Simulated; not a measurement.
**Ag: response to strain**

Aim: deform Ag (equal xx and yy strain of +1 %) and compute stress, forces and field gradients with LAPW, PAW and all-electron datasets made for the crystal.

Program: an electronic-structure code. Level of theory: DFT LDA, scalar-relativistic. These are calculated values, not measurements.

**1. The system as given**

It takes space group P6_3/mmc (No. 194, hexagonal). Conventional cell: a = 2.886 Å, b = 2.886 Å, c = 10.000 Å, α = 90.00°, β = 90.00°, γ = 120.00°. Ag (site symmetry -6m2) is surrounded by 12 Ag at 2.89 to 3.00 Å. Around Ag (site symmetry -3m) lie 12 Ag at 2.89 to 3.00 Å.

Structure file:

```
Ag
1.0
     2.88620    0.00000    0.00000
    -1.44310    2.49952    0.00000
     0.00000    0.00000   10.00000
Ag
4
Cartesian
  0.0000 1.6663 2.5000
  1.4431 0.8332 7.5000
  0.0000 0.0000 0.0000
  0.0000 0.0000 5.0000
```

Atoms are numbered in the order of the input: Ag1, Ag2, Ag3, Ag4.

**2. After the deformation**

Space group P6_3/mmc before, P6_3/mmc after.

**3. Full-potential LAPW**

The input, input.yaml:

```yaml
crystal:
  lattice:
    - [2.9150608977, 0.0, 0.0]
    - [-1.4575304488, 2.524516791, 0.0]
    - [0.0, 0.0, 10.0]
  atoms:
    - { symbol: Ag, position: [0.3333333333, 0.6666666667, 0.25] }
    - { symbol: Ag, position: [0.6666666667, 0.3333333333, 0.75] }
    - { symbol: Ag, position: [0.0, 0.0, 0.0] }
    - { symbol: Ag, position: [0.0, 0.0, 0.5] }
kpoints:
  mp_grid: { grid: [14, 14, 4] }
  band_path:
    path:
      - [0.0, 0.0, 0.0]
      - [0.5, 0.0, 0.0]
      - [0.3333333333, 0.3333333333, 0.0]
      - [0.0, 0.0, 0.0]
      - [0.0, 0.0, 0.5]
      - [0.5, 0.0, 0.5]
      - [0.3333333333, 0.3333333333, 0.5]
      - [0.0, 0.0, 0.5]
      - [0.5, 0.0, 0.5]
    npoints: 5
scf:
  occupations: { method: fermi_dirac, width: 0.08 }
hamiltonian:
  xc: lda
  pseudopotentials: { kind: all_electron, lapw: { basis_error: 0.0005 } }
output:
  forces: true
  stress: true
  eigenvalues: true
```

Run with:

```sh
> dft run input.yaml --threads 1 --pin off --max-ram 6144MiB --backend cpu --events-out ev --progress --plain --runs-dir out
```

The log of the run (excerpt; [...] marks lines left out):

```text
LAPW: plane waves up to 8.148 Å⁻¹, error target 5.0e-4 eV per atom; small_component_spin mean_spin; Ag in spheres of 1.458 Å, 19 of its electrons in bands, Dirac shells []
[...]
Pseudopotentials: kind: all_electron
Pseudopotential: Ag, LAPW, valence charge 19, Koelling and Harmon's equation, gaussian nucleus
Functional definition: SPW92
[...]
Crystal: 4 atoms, lattice volume = 73.591 Å³
Basis set: ecut = 252.9576107905151 eV, 685 PW (Γ), exchange–correlation at level 2
Bands: 46, of which v1, the nominal top of the filled ones, is band 38 counted from 1 (37 counted from 0)
Symmetry: 24 space group operations
Space group: P63/mmc (ITA 194), of the structure as read, at distance tolerance 4.2e-5 Å
k-points: 72 of 784
[...]
SCF iter   1: F=—  HF=-578096.804256 eV  |F-HF|=—  |Δ(HF+E_count)|=         —  Δρ=2.02e-2  dr2=1.93e-1  ethr=2.51e-4  ⟨swp⟩=3.0  Hψ=22613  notcnv=0
[...]
SCF iter   9: F=-578095.706339 eV  HF=-578095.706339 eV  |F-HF|=1.76e-8  |Δ(HF+E_count)|=   1.44e-7  Δρ=3.41e-6  dr2=9.42e-9  ethr=2.51e-10  ⟨swp⟩=2.1  Hψ=9648  notcnv=0
[...]
NSCF: frozen V_eff on 41 k-points
SCF converged after 9 iterations
Free energy (F): -578095.706339 eV
[...]
E sigma→0 (E₀):  -578095.692184 eV
Entropy (-TS):   -0.028312 eV (-7.078 meV/atom)
Fermi energy:    16.569634 eV
[...]
--- Forces (eV/Å), atoms counted from 1 ---
  atom   1  Ag    -0.00000000    -0.00000000     0.00000000
  atom   2  Ag     0.00000000     0.00000000     0.00000000
  atom   3  Ag    -0.00000000    -0.00000000    -0.00000000
  atom   4  Ag    -0.00000000    -0.00000000     0.00000000
[...]
--- Stress (GPa, compression-positive) ---
      -11.661975       0.000000       0.000000
       -0.000000     -11.661975       0.000000
        0.000000       0.000000     -14.390861
  P = ⅓ Tr σ = -12.5716 GPa (-125.716 kbar)
--- Band table (eV; the first three rows and the last of 72) ---
[...]
```

It took 72 s on 1 thread of Arm Neoverse V2, shared host; peak memory 0.68 GiB.

In short: pressure -12.57 GPa; no gap.

**4. PAW with frozen cores**

The input, input.yaml:

```yaml
crystal:
  lattice:
    - [2.9150608977, 0.0, 0.0]
    - [-1.4575304488, 2.524516791, 0.0]
    - [0.0, 0.0, 10.0]
  atoms:
    - { symbol: Ag, position: [0.3333333333, 0.6666666667, 0.25] }
    - { symbol: Ag, position: [0.6666666667, 0.3333333333, 0.75] }
    - { symbol: Ag, position: [0.0, 0.0, 0.0] }
    - { symbol: Ag, position: [0.0, 0.0, 0.5] }
kpoints:
  mp_grid: { grid: [14, 14, 4] }
scf:
  occupations: { method: fermi_dirac, width: 0.08 }
hamiltonian:
  xc: lda
  pseudopotentials: { kind: paw }
output:
  forces: true
  stress: true
  eigenvalues: true
  efg: { contact_densities: true }
```

Run with:

```sh
> dft run input.yaml --threads 1 --pin off --max-ram 6144MiB --backend cpu --events-out ev --progress --plain --runs-dir out
```

The log of the run (excerpt; [...] marks lines left out):

```text
Ag: output.efg is read without spin–orbit coupling, which moves field gradients at and beside such atoms by some per cent and up to a factor of two; PAW files take it under magnetization.noncollinear and magnetization.spin_orbit
[...]
Pseudopotentials: kind: paw
Pseudopotential: Ag, paw, valence charge 19, recommended cutoff 420 eV (normal)
Functional definition: SPW92
[...]
Crystal: 4 atoms, lattice volume = 73.591 Å³
Basis set: ecut = 420 eV, 1437 PW (Γ)
Bands: 46, of which v1, the nominal top of the filled ones, is band 38 counted from 1 (37 counted from 0)
Symmetry: 24 space group operations
Space group: P63/mmc (ITA 194), of the structure as read, at distance tolerance 4.2e-5 Å
k-points: 72 of 784
[...]
SCF iter   1: F=—  HF=-29832.172161 eV  |F-HF|=—  |Δ(HF+E_count)|=         —  Δρ=1.37e-2  dr2=1.22e-1  ethr=1.77e-3  ⟨swp⟩=5.6  Hψ=10661  notcnv=0  defer=84
[...]
--- Stress (GPa, compression-positive) ---
      -11.655512       0.000000       0.000000
        0.000000     -11.655512       0.000000
        0.000000       0.000000     -14.386813
  P = ⅓ Tr σ = -12.5659 GPa (-125.659 kbar)
--- PAW observables at the nuclei: V_zz in 10²¹ V/m², potentials from the cell's mean, atoms counted from 1 ---
  atom   1  Ag V_zz =    +0.453173   η = 0.0000   by run symmetry: allowed
            electrostatic potential = -7481.268351 V   contact ρ = 944546.422661 e/Å³
  atom   2  Ag V_zz =    +0.453173   η = 0.0000   by run symmetry: allowed
            electrostatic potential = -7481.268351 V   contact ρ = 944546.422661 e/Å³
  atom   3  Ag V_zz =    +0.346964   η = 0.0000   by run symmetry: allowed
            electrostatic potential = -7481.263422 V   contact ρ = 944546.515666 e/Å³
  atom   4  Ag V_zz =    +0.346964   η = 0.0000   by run symmetry: allowed
            electrostatic potential = -7481.263422 V   contact ρ = 944546.515666 e/Å³
--- Band table (eV; the first three rows and the last of 72) ---
[...]
```

It took 9.7 s on 1 thread of Arm Neoverse V2, shared host; peak memory 0.44 GiB.

Result: pressure -12.57 GPa; no gap; Vzz Ag1 0.45 (η = 0.00), Ag3 0.35 (η = 0.00) (10²¹ V/m²).

**5. Datasets made for this crystal**

Changes to input.yaml since step 4:

```diff
@@ -16,3 +16,3 @@
   xc: lda
-  pseudopotentials: { kind: paw }
+  pseudopotentials: { kind: all_electron, datasets: crystal }
 output:
```

Run with:

```sh
> dft run input.yaml --threads 1 --pin off --max-ram 6144MiB --backend cpu --events-out ev --progress --plain --runs-dir out
```

The log of the run (excerpt; [...] marks lines left out):

```text
[...]
Ag: output.efg is read without spin–orbit coupling, which moves field gradients at and beside such atoms by some per cent and up to a factor of two; PAW files take it under magnetization.noncollinear and magnetization.spin_orbit
[...]
Pseudopotentials: kind: all_electron
Pseudopotential: Ag, paw, valence charge 19, recommended cutoff 260 eV (normal), Koelling and Harmon's equation, gaussian nucleus
Functional definition: SPW92
[...]
Crystal: 4 atoms, lattice volume = 73.591 Å³
Basis set: ecut = 260 eV, 687 PW (Γ)
Bands: 27, of which v1, the nominal top of the filled ones, is band 22 counted from 1 (21 counted from 0)
Symmetry: 24 space group operations
Space group: P63/mmc (ITA 194), of the structure as read, at distance tolerance 4.2e-5 Å
k-points: 72 of 784
[...]
       -0.000000     -11.658465       0.000000
        0.000000       0.000000     -14.387781
  P = ⅓ Tr σ = -12.5682 GPa (-125.682 kbar)
  It holds what live shells' own plane waves past their cutoff add
--- PAW observables at the nuclei: V_zz in 10²¹ V/m², potentials from the cell's mean, atoms counted from 1 ---
  atom   1  Ag V_zz =    +0.469394   η = 0.0000   by run symmetry: allowed
            electrostatic potential = -7477.165187 V   contact ρ = 944527.309660 e/Å³
  atom   2  Ag V_zz =    +0.469394   η = 0.0000   by run symmetry: allowed
            electrostatic potential = -7477.165187 V   contact ρ = 944527.309660 e/Å³
  atom   3  Ag V_zz =    +0.359970   η = 0.0000   by run symmetry: allowed
            electrostatic potential = -7477.160899 V   contact ρ = 944527.404236 e/Å³
  atom   4  Ag V_zz =    +0.359970   η = 0.0000   by run symmetry: allowed
            electrostatic potential = -7477.160899 V   contact ρ = 944527.404236 e/Å³
--- Band table (eV; the first three rows and the last of 72) ---
[... band rows left out ...]
[...]
```

It took 18 s on 1 thread of Arm Neoverse V2, shared host; peak memory 0.62 GiB.

In short: pressure -12.57 GPa; no gap; Vzz Ag1 0.47 (η = 0.00), Ag3 0.36 (η = 0.00) (10²¹ V/m²).

**6. Side by side**

Stress (GPa, compression positive):

```
          method      xx      yy      zz    yz    xz    xy
            LAPW  -11.66  -11.66  -14.39  0.00  0.00  0.00
             PAW  -11.66  -11.66  -14.39  0.00  0.00  0.00
crystal datasets  -11.66  -11.66  -14.39  0.00  0.00  0.00
```

| method | pressure (GPa) | Vzz Ag1 (10²¹ V/m²) | Vzz Ag3 (10²¹ V/m²) | SCF cycles, all passes |
| --- | --- | --- | --- | --- |
| LAPW | -12.57 | – | – | 9 |
| PAW | -12.57 | 0.45 | 0.35 | 7 |
| crystal datasets | -12.57 | 0.47 | 0.36 | 10 |

**7. Summary of results**

| quantity | value |
| --- | --- |
| pressure | LAPW -12.57, PAW -12.57, crystal datasets -12.57 GPa |
| largest shear or deviatoric stress (LAPW) | 1.82 GPa |

What this shows: The largest part of the stress beyond the pressure is 1.82 GPa in size, in the zz component; the atoms are carried along and not relaxed. No run of the undeformed cell stands beside it, so the pressure holds what the given cell had before the change. PAW: stress within 0.01 GPa of LAPW. Crystal datasets: stress within 0.01 GPa of LAPW.
